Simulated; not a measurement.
# F₂H₂S₂Si: one molecule under many settings

Aim: run F₂H₂S₂Si under a spread of inputs, and see what each costs and gives.

The runs use an electronic-structure code, Gaussian basis; the settings change from run to run.

**1. The geometry**

An earlier PBE0-D4 in a triple-zeta def2 set relaxation fixed the geometry.

SMILES `F[Si](F)(S)S`, 7 atoms, charge 0, spin multiplicity 1.

Atoms are counted from 1 here; the program's logs count them from 0.

Bond lengths: F1–Si2 1.582 Å, Si2–F3 1.585 Å, Si2–S4 2.104 Å, Si2–S5 2.101 Å, S4–H6 1.346 Å, S5–H7 1.345 Å. Angles: F1–Si2–F3 105.5°, F1–Si2–S4 113.1°, F1–Si2–S5 105.4°, F3–Si2–S4 108.2°, F3–Si2–S5 113.5°, S4–Si2–S5 111.1°, Si2–S4–H6 93.2°, Si2–S5–H7 92.6°.

As a file:

```xyz
7
charge 0, multiplicity 1
F     0.8244   -1.4876    1.0532
Si    0.1786   -0.4195    0.0806
F    -0.8556   -1.2265   -0.8089
S    -0.8699    1.0951    1.0976
S     1.7824    0.3783   -1.0168
H    -1.9837    0.3491    1.2171
H     0.9851    1.2430   -1.6685
```

**2. CCSD/def2-TZVPP**

Set apart from the defaults: relativity set to none.

The input, in.yaml:

```yaml
crystal:
  periodic: [false, false, false]
  atoms:
    - {symbol: F, position_ang: [0.824430, -1.487559, 1.053177]}
    - {symbol: Si, position_ang: [0.178552, -0.419452, 0.080561]}
    - {symbol: F, position_ang: [-0.855631, -1.226506, -0.808872]}
    - {symbol: S, position_ang: [-0.869891, 1.095100, 1.097648]}
    - {symbol: S, position_ang: [1.782386, 0.378262, -1.016799]}
    - {symbol: H, position_ang: [-1.983666, 0.349107, 1.217054]}
    - {symbol: H, position_ang: [0.985118, 1.243047, -1.668470]}
basis:
  gaussian: {orbitals: def2-TZVPP}
hamiltonian: {xc: {name: HF}, pseudopotentials: {relativity: none}}
correlation: {method: ccsd}
```

Run with:

```sh
$ dft run in.yaml --threads 4 --pin off --events-out ev --progress --plain --max-ram 10444MiB
```

What it wrote:

```text
Functional definition: HF
  name "HF"
  cite "Fock, Z. Phys. 61, 126 (1930) doi:10.1007/BF01340294"
  parent pbe
  exchange = exact_x
  correlation = 0
1295 factors; integrals over basis functions are off by at most 8.3e-4 eV
mean field evaluation 1: about -34946.4509 eV, gradient 3.8e1 eV
mean field evaluation 2: about -34946.7403 eV, gradient 3.8e1 eV
mean field evaluation 4: about -34949.6166 eV, gradient 3.0e0 eV
mean field evaluation 8: about -34949.6840 eV, gradient 2.9e-1 eV
mean field evaluation 16: about -34949.6845 eV, gradient 2.2e-6 eV
mean field -34949.68452968 eV, -1284.3772167188 hartree, gradient 2.2e-6 eV, S^2 0.000000; 0 other end points of the search recorded, 0 dependent functions left out
17 core orbitals not correlated: weight in the atoms' cores, before any rotation towards them, 1.000 or more for the frozen orbitals, at most 0.000 for the correlated occupied ones
reference -34949.68452968 eV, -1284.3772167188 hartree; 16, 16 occupied and 183, 183 virtual orbitals, 1295 factors
second order -26.22299702 eV of doubles, -0.00000000 eV of singles
cycle   1  -26.56745053 eV  change   -3.4e-1 eV  update   1.1e-1
cycle   2  -27.12600954 eV  change   -5.6e-1 eV  update   3.1e-2
cycle   3  -27.25349938 eV  change   -1.3e-1 eV  update   1.6e-2
cycle   4  -27.23996783 eV  change    1.4e-2 eV  update   3.2e-3
cycle   5  -27.23738457 eV  change    2.6e-3 eV  update   1.2e-3
cycle   6  -27.23777587 eV  change   -3.9e-4 eV  update   3.7e-4
cycle   7  -27.23747480 eV  change    3.0e-4 eV  update   1.3e-4
cycle   8  -27.23741337 eV  change    6.1e-5 eV  update   3.7e-5
cycle   9  -27.23742976 eV  change   -1.6e-5 eV  update   1.5e-5
Total energy: -34976.92195944 eV, -1285.3781738002 hartree
```

It took 25 s on 4 threads of Arm Neoverse V1, shared host; peak memory 3 GiB.

T1 0.012.

**3. wB97/ANO-RCC-VTZP**

Set apart from the defaults: the search for lower states set to light.

Edit in.yaml of step 2 so:

```diff
@@ -11,4 +11,5 @@
 basis:
-  gaussian: {orbitals: def2-TZVPP}
-hamiltonian: {xc: {name: HF}, pseudopotentials: {relativity: none}}
-correlation: {method: ccsd}
+  gaussian: {orbitals: ANO-RCC-VTZP}
+hamiltonian: {xc: {name: wB97}}
+scf: {lower_state_search: light}
+output: {forces: true}
```

Launched as before.

What it wrote:

```text
Functional definition: wB97
  name "wB97"
  cite "Chai & Head-Gordon, J. Chem. Phys. 128, 084106 (2008) doi:10.1063/1.2834918"
  cite "Becke, J. Chem. Phys. 107, 8554 (1997) doi:10.1063/1.475007"
  parameter omega = 0.4/bohr
  parameter cx1 = 1.13116
  parameter cx2 = -2.74915
  parameter cx3 = 12.0900
  parameter cx4 = -5.71642
  parameter css1 = -2.55352
  parameter css2 = 11.8926
  parameter css3 = -26.9452
  parameter css4 = 17.0927
  parameter cos1 = 3.99051
  parameter cos2 = -17.0066
  parameter cos3 = 1.07292
  parameter cos4 = 8.88211
  # The coefficients of nought are those of the uniform gas.
  exchange = spin_sum(e_x_unif_sr(omega)*poly(b97_u_x, 1, cx1, cx2, cx3, cx4)) + exact_x_lr(omega)
  correlation = spin_sum(e_c_pw_same_spin*poly(b97_u_same, 1, css1, css2, css3, css4))
      + integral(e_c_pw_opposite_spin*poly(b97_u_opposite, 1, cos1, cos2, cos3, cos4))
1557 factors; their error is unknown
471 factors; integrals over basis functions are off by at most 5.9e-5 eV
mean field evaluation 1: about -35100.9642 eV, gradient 4.4e1 eV
mean field evaluation 2: about -35101.1064 eV, gradient 4.9e1 eV
mean field evaluation 4: about -35104.1359 eV, gradient 1.2e0 eV
mean field evaluation 8: about -35104.0680 eV, gradient 1.3e-1 eV
mean field evaluation 16: about -35104.0680 eV, gradient 2.2e-5 eV
mean field -35104.06800369 eV, -1290.0507047437 hartree, gradient 2.2e-5 eV, S^2 0.000000; 0 other end points of the search recorded, 0 dependent functions left out
the calculation of the forces begins
reference -35104.06798648 eV, -1290.0507041111 hartree; 33, 33 occupied and 157, 157 virtual orbitals, 1557 factors
Total energy: -35104.06798648 eV, -1290.0507041111 hartree
Relativity: scalar
Atom 0 at     0.824430    -1.487559     1.053177 Å, force     0.201107    -0.342124     0.343393 eV/Å
Atom 1 at     0.178552    -0.419452     0.080561 Å, force     0.184757     0.695901    -0.025354 eV/Å
Atom 2 at    -0.855631    -1.226506    -0.808872 Å, force    -0.330043    -0.233519    -0.299060 eV/Å
Atom 3 at    -0.869891     1.095100     1.097648 Å, force    -0.119227    -0.196523    -0.033004 eV/Å
Atom 4 at     1.782386     0.378262    -1.016799 Å, force    -0.205831     0.067065    -0.050806 eV/Å
Atom 5 at    -1.983666     0.349107     1.217054 Å, force     0.151699     0.108722    -0.008119 eV/Å
Atom 6 at     0.985118     1.243047    -1.668470 Å, force     0.117537    -0.099523     0.072952 eV/Å
Dipole moment:    -0.184391     0.256573    -0.081349 e Å
```

Wall time 13 s (4 threads of Arm Neoverse V1, shared host); peak memory 0.57 GiB.

Largest force 0.720 eV/Å, dipole 1.57 D.

**4. PBE0/def2-TZVPP**

This run has charge +1, multiplicity 2, atoms shaken by 0.15 Å.

The input, in.yaml:

```yaml
crystal:
  periodic: [false, false, false]
  atoms:
    - {symbol: F, position_ang: [1.198457, -1.710184, 1.332434]}
    - {symbol: Si, position_ang: [0.261540, -0.368109, 0.184568]}
    - {symbol: F, position_ang: [-0.825034, -1.097246, -0.742771]}
    - {symbol: S, position_ang: [-0.961498, 0.921637, 1.031658]}
    - {symbol: S, position_ang: [1.760806, 0.491350, -1.165239]}
    - {symbol: H, position_ang: [-1.903907, 0.254175, 1.318283]}
    - {symbol: H, position_ang: [0.879913, 1.087603, -1.520228]}
basis:
  gaussian: {orbitals: def2-TZVPP}
total_charge: 1
magnetization: {spin_polarized: true, initial_magnetization: 1}
hamiltonian: {xc: {name: PBE0}}
```

The command is unchanged.

What it wrote:

```text
Functional definition: PBE0
  name "PBE0"
  cite "Adamo & Barone, J. Chem. Phys. 110, 6158 (1999) doi:10.1063/1.478522"
  cite "Perdew, Burke & Ernzerhof, Phys. Rev. Lett. 77, 3865 (1996) doi:10.1103/PhysRevLett.77.3865"
  parent pbe
  parameter a = 0.25
  parameter kappa = 0.804
  parameter beta = 0.06672455060314922
  exchange = (1 - a)*pbe_x(kappa = kappa, mu = beta*pi^2/3) + a*exact_x
  correlation = pbe_c(beta = beta)
1351 factors; their error is unknown
mean field evaluation 1: about -34981.9643 eV, gradient 5.9e1 eV
mean field evaluation 2: about -34789.0194 eV, gradient 1.8e2 eV
mean field evaluation 4: about -34992.6679 eV, gradient 1.4e1 eV
mean field evaluation 8: about -34993.2831 eV, gradient 2.2e0 eV
mean field evaluation 16: about -34993.3771 eV, gradient 8.7e-3 eV
mean field evaluation 32: about -34993.2990 eV, gradient 2.3e0 eV
mean field -34993.37708143 eV, -1285.9828883795 hartree, gradient 3.3e-5 eV, S^2 0.758246; 5 other end points of the search recorded, 0 dependent functions left out
reference -34993.37710752 eV, -1285.9828893385 hartree; 33, 32 occupied and 183, 184 virtual orbitals, 1351 factors
Total energy: -34993.37710752 eV, -1285.9828893385 hartree
```

Wall time 14 s (4 threads of Arm Neoverse V1, shared host); peak memory 0.83 GiB.

⟨S²⟩ 0.758.

**5. wPBEh/aug-pcseg-2**

Set apart from the defaults: charge +1, multiplicity 2, a grid of angular degree 47.

The input, in.yaml:

```yaml
crystal:
  periodic: [false, false, false]
  atoms:
    - {symbol: F, position_ang: [0.824430, -1.487559, 1.053177]}
    - {symbol: Si, position_ang: [0.178552, -0.419452, 0.080561]}
    - {symbol: F, position_ang: [-0.855631, -1.226506, -0.808872]}
    - {symbol: S, position_ang: [-0.869891, 1.095100, 1.097648]}
    - {symbol: S, position_ang: [1.782386, 0.378262, -1.016799]}
    - {symbol: H, position_ang: [-1.983666, 0.349107, 1.217054]}
    - {symbol: H, position_ang: [0.985118, 1.243047, -1.668470]}
basis:
  gaussian: {orbitals: aug-pcseg-2, final_grid: {core_spheres: 20, valence_spheres: 16, degree: 47}}
total_charge: 1
magnetization: {spin_polarized: true, initial_magnetization: 1}
hamiltonian: {xc: {name: wPBEh}}
output: {forces: true}
```

Launched as before.

What it wrote:

```text
Functional definition: wPBEh
  name "wPBEh"
  cite "Heyd, Scuseria & Ernzerhof, J. Chem. Phys. 118, 8207 (2003) doi:10.1063/1.1564060"
  cite "Krukau, Vydrov, Izmaylov & Scuseria, J. Chem. Phys. 125, 224106 (2006) doi:10.1063/1.2404663"
  cite "Heyd & Scuseria, J. Chem. Phys. 120, 7274 (2004) doi:10.1063/1.1668634"
  cite "Ernzerhof & Perdew, J. Chem. Phys. 109, 3313 (1998) doi:10.1063/1.476928"
  cite "Perdew, Burke & Ernzerhof, Phys. Rev. Lett. 77, 3865 (1996) doi:10.1103/PhysRevLett.77.3865"
  parent pbe
  parameter a = 0.25
  parameter omega = 0.11/bohr
  exchange = wpbe_x - a*pbe_x_sr(omega) + a*exact_x_sr(omega)
  correlation = pbe_c
1522 factors; their error is unknown
126 factors; integrals over basis functions are off by at most 2.4e-6 eV
mean field evaluation 1: about -34990.2196 eV, gradient 5.6e1 eV
mean field evaluation 2: about -34944.8766 eV, gradient 1.2e2 eV
mean field evaluation 4: about -34996.5483 eV, gradient 2.0e1 eV
mean field evaluation 8: about -34999.6247 eV, gradient 3.6e-1 eV
mean field evaluation 16: about -34999.7793 eV, gradient 1.5e-2 eV
mean field evaluation 32: about -34999.7106 eV, gradient 1.7e-3 eV
mean field -34999.77929902 eV, -1286.2181655366 hartree, gradient 6.6e-5 eV, S^2 0.756943; 3 other end points of the search recorded, 0 dependent functions left out
the calculation of the forces begins
reference -34999.77937238 eV, -1286.2181682324 hartree; 33, 32 occupied and 255, 256 virtual orbitals, 1522 factors
Total energy: -34999.77937238 eV, -1286.2181682324 hartree
Atom 0 at     0.824430    -1.487559     1.053177 Å, force    -0.176002     0.885572    -0.327423 eV/Å
Atom 1 at     0.178552    -0.419452     0.080561 Å, force    -0.352303    -2.876743     0.127385 eV/Å
Atom 2 at    -0.855631    -1.226506    -0.808872 Å, force     0.426138     0.789916     0.278390 eV/Å
Atom 3 at    -0.869891     1.095100     1.097648 Å, force     0.033755     0.763608     0.768168 eV/Å
Atom 4 at     1.782386     0.378262    -1.016799 Å, force     0.486686     0.470992    -0.167780 eV/Å
Atom 5 at    -1.983666     0.349107     1.217054 Å, force    -0.326051    -0.066212    -0.290390 eV/Å
Atom 6 at     0.985118     1.243047    -1.668470 Å, force    -0.092223     0.032866    -0.388349 eV/Å
Dipole moment:    -0.122639     0.797427    -0.107041 e Å
```

It took 37 s on 4 threads of Arm Neoverse V1, shared host; peak memory 1.4 GiB.

Largest force 2.901 eV/Å, ⟨S²⟩ 0.757.

**6. wB97X/STO-3G**

Set apart from the defaults: coordinates scaled by 1.25, the search for lower states set to off.

The input, in.yaml:

```yaml
crystal:
  periodic: [false, false, false]
  atoms:
    - {symbol: F, position_ang: [1.030538, -1.859449, 1.316471]}
    - {symbol: Si, position_ang: [0.223191, -0.524315, 0.100702]}
    - {symbol: F, position_ang: [-1.069538, -1.533132, -1.011090]}
    - {symbol: S, position_ang: [-1.087363, 1.368875, 1.372060]}
    - {symbol: S, position_ang: [2.227983, 0.472828, -1.270998]}
    - {symbol: H, position_ang: [-2.479582, 0.436384, 1.521317]}
    - {symbol: H, position_ang: [1.231398, 1.553809, -2.085587]}
basis:
  gaussian: {orbitals: STO-3G}
hamiltonian: {xc: {name: wB97X}}
scf: {lower_state_search: off}
```

Same command.

What it wrote:

```text
Functional definition: wB97X
  name "wB97X"
  cite "Chai & Head-Gordon, J. Chem. Phys. 128, 084106 (2008) doi:10.1063/1.2834918"
  cite "Becke, J. Chem. Phys. 107, 8554 (1997) doi:10.1063/1.475007"
  parameter omega = 0.3/bohr
  parameter cx = 0.157706
  parameter cx1 = 0.726479
  parameter cx2 = 1.04760
  parameter cx3 = -5.70635
  parameter cx4 = 13.2794
  parameter css1 = -4.33879
  parameter css2 = 18.2308
  parameter css3 = -31.7430
  parameter css4 = 17.2901
  parameter cos1 = 2.37031
  parameter cos2 = -11.3995
  parameter cos3 = 6.58405
  parameter cos4 = -3.78132
  # The coefficients of nought are those of the uniform gas.
  exchange = spin_sum(e_x_unif_sr(omega)*poly(b97_u_x, 1 - cx, cx1, cx2, cx3, cx4)) + cx*exact_x_sr(omega)
      + exact_x_lr(omega)
  correlation = spin_sum(e_c_pw_same_spin*poly(b97_u_same, 1, css1, css2, css3, css4))
      + integral(e_c_pw_opposite_spin*poly(b97_u_opposite, 1, cos1, cos2, cos3, cos4))
these checks for a lower state are left out or cut short: stability, starts, cluster_reference, orbital_swaps, neighbouring_geometries, increment
451 factors; integrals over basis functions are off by at most 2.2e-5 eV
170 factors; integrals over basis functions are off by at most 9.3e-7 eV
mean field evaluation 1: about -34589.7019 eV, gradient 3.7e1 eV
mean field evaluation 2: about -34588.1093 eV, gradient 5.1e1 eV
mean field evaluation 4: about -34597.2502 eV, gradient 1.6e0 eV
mean field evaluation 8: about -34597.2332 eV, gradient 8.6e-2 eV
mean field evaluation 16: about -34597.2333 eV, gradient 7.5e-5 eV
mean field -34597.23328841 eV, -1271.4248725021 hartree, gradient 8.5e-6 eV, S^2 0.000000; 0 other end points of the search recorded, 0 dependent functions left out
reference -34597.23327107 eV, -1271.4248718650 hartree; 33, 33 occupied and 6, 6 virtual orbitals, 451 factors
Total energy: -34597.23327107 eV, -1271.4248718650 hartree
Checks for a lower state left out: stability, starts, cluster_reference, orbital_swaps, neighbouring_geometries, increment
```

It took 0.65 s on 4 threads of Arm Neoverse V1, shared host; peak memory 0.41 GiB.

**7. PBE-QIDH/6-31G***

This run has multiplicity 3, atoms shaken by 0.15 Å.

The input, in.yaml:

```yaml
crystal:
  periodic: [false, false, false]
  atoms:
    - {symbol: F, position_ang: [0.884408, -1.420909, 1.003232]}
    - {symbol: Si, position_ang: [0.097934, -0.406727, -0.040137]}
    - {symbol: F, position_ang: [-0.978534, -1.244431, -0.761796]}
    - {symbol: S, position_ang: [-0.701507, 1.041272, 1.185106]}
    - {symbol: S, position_ang: [1.527945, 0.256891, -1.280382]}
    - {symbol: H, position_ang: [-1.938639, 0.213210, 1.000950]}
    - {symbol: H, position_ang: [0.878405, 1.224525, -1.613946]}
basis:
  gaussian: {orbitals: "6-31G*"}
magnetization: {spin_polarized: true, initial_magnetization: 2}
hamiltonian: {xc: {name: PBE-QIDH}}
```

Launched as before.

What it wrote:

```text
Functional definition: PBE-QIDH
  name "PBE-QIDH"
  cite "Brémond, Sancho-García, Pérez-Jiménez & Adamo, J. Chem. Phys. 141, 031101 (2014) doi:10.1063/1.4890314"
  cite "Perdew, Burke & Ernzerhof, Phys. Rev. Lett. 77, 3865 (1996) doi:10.1103/PhysRevLett.77.3865"
  parameter a = 3^(-1/3)
  parameter c = 1/3
  exchange = (1 - a)*pbe_x + a*exact_x
  correlation = (1 - c)*pbe_c + c*(mp2_os + mp2_ss)
812 factors; integrals over basis functions are off by at most 7.3e-4 eV
mean field evaluation 1: about -34976.1612 eV, gradient 2.5e1 eV
mean field evaluation 2: about -34976.2400 eV, gradient 2.5e1 eV
mean field evaluation 4: about -34978.9436 eV, gradient 2.0e0 eV
mean field evaluation 8: about -34979.0179 eV, gradient 4.2e-1 eV
mean field evaluation 16: about -34979.0267 eV, gradient 1.1e-2 eV
mean field -34979.02671459 eV, -1285.4555221252 hartree, gradient 9.0e-6 eV, S^2 2.010369; 0 other end points of the search recorded, 0 dependent functions left out
17 core orbitals not correlated: weight in the atoms' cores, before any rotation towards them, 1.000 or more for the frozen orbitals, at most 0.000 for the correlated occupied ones
reference -34979.02672524 eV, -1285.4555225166 hartree; 17, 15 occupied and 57, 59 virtual orbitals, 812 factors
second order -19.84963480 eV of doubles, -0.00000000 eV of singles
Total energy: -34985.64327017 eV, -1285.6986760580 hartree
```

Wall time 2.6 s (4 threads of Arm Neoverse V1, shared host); peak memory 0.41 GiB.

⟨S²⟩ 2.010.

**8. PBE0/def2-mTZVP**

This run has unrestricted orbitals, atoms shaken by 0.08 Å, finite nuclei, a point charge of 1.00 e beside it.

The input, in.yaml:

```yaml
crystal:
  periodic: [false, false, false]
  atoms:
    - {symbol: F, position_ang: [0.822531, -1.493572, 1.034168]}
    - {symbol: Si, position_ang: [0.033617, -0.384784, -0.042295]}
    - {symbol: F, position_ang: [-0.921627, -1.266253, -0.816601]}
    - {symbol: S, position_ang: [-0.882638, 1.233439, 1.161641]}
    - {symbol: S, position_ang: [1.688470, 0.323865, -1.094019]}
    - {symbol: H, position_ang: [-2.052012, 0.348015, 1.251634]}
    - {symbol: H, position_ang: [0.994161, 1.118834, -1.592176]}
basis:
  gaussian: {orbitals: def2-mTZVP, nuclear_model: gaussian, point_charges: [{charge: 1.00, position_ang: [4.592, -0.376, 0.875]}]}
magnetization: {spin_polarized: true, initial_magnetization: 0}
hamiltonian: {xc: {name: PBE0}}
output: {forces: true}
```

The command is unchanged.

What it wrote:

```text
Functional definition: PBE0
  name "PBE0"
  cite "Adamo & Barone, J. Chem. Phys. 110, 6158 (1999) doi:10.1063/1.478522"
  cite "Perdew, Burke & Ernzerhof, Phys. Rev. Lett. 77, 3865 (1996) doi:10.1103/PhysRevLett.77.3865"
  parent pbe
  parameter a = 0.25
  parameter kappa = 0.804
  parameter beta = 0.06672455060314922
  exchange = (1 - a)*pbe_x(kappa = kappa, mu = beta*pi^2/3) + a*exact_x
  correlation = pbe_c(beta = beta)
932 factors; integrals over basis functions are off by at most 8.4e-4 eV
mean field evaluation 1: about -35002.0021 eV, gradient 3.3e1 eV
mean field evaluation 2: about -34998.1399 eV, gradient 5.1e1 eV
mean field evaluation 4: about -35005.3082 eV, gradient 1.2e0 eV
mean field evaluation 8: about -35005.4393 eV, gradient 1.0e-1 eV
mean field evaluation 16: about -35005.4394 eV, gradient 6.5e-5 eV
mean field -35005.43939523 eV, -1286.4261702357 hartree, gradient 6.5e-5 eV, S^2 0.000000; 0 other end points of the search recorded, 0 dependent functions left out
the calculation of the forces begins
reference -35005.43942154 eV, -1286.4261712025 hartree; 33, 33 occupied and 77, 77 virtual orbitals, 932 factors
Total energy: -35005.43942154 eV, -1286.4261712025 hartree
Atom 0 at     0.822531    -1.493572     1.034168 Å, force    -1.183649     1.874139    -1.782512 eV/Å
Atom 1 at     0.033617    -0.384784    -0.042295 Å, force     2.619821     0.346798     5.104110 eV/Å
Atom 2 at    -0.921627    -1.266253    -0.816601 Å, force    -1.955492    -1.353571    -1.522743 eV/Å
Atom 3 at    -0.882638     1.233439     1.161641 Å, force    -1.260609    -2.913364    -1.139369 eV/Å
Atom 4 at     1.688470     0.323865    -1.094019 Å, force     4.615894    -5.215182     3.005232 eV/Å
Atom 5 at    -2.052012     0.348015     1.251634 Å, force     1.535300     1.523645     0.078533 eV/Å
Atom 6 at     0.994161     1.118834    -1.592176 Å, force    -4.157038     5.738684    -3.686125 eV/Å
Dipole moment:    -0.759093     0.412790    -0.277236 e Å
```

Run time: 2.4 s. Hardware: 4 threads of Arm Neoverse V1, shared host; peak memory 0.41 GiB.

Largest force 7.988 eV/Å, dipole 4.36 D, ⟨S²⟩ 0.000.

(Part 1 of 2 ends here.)
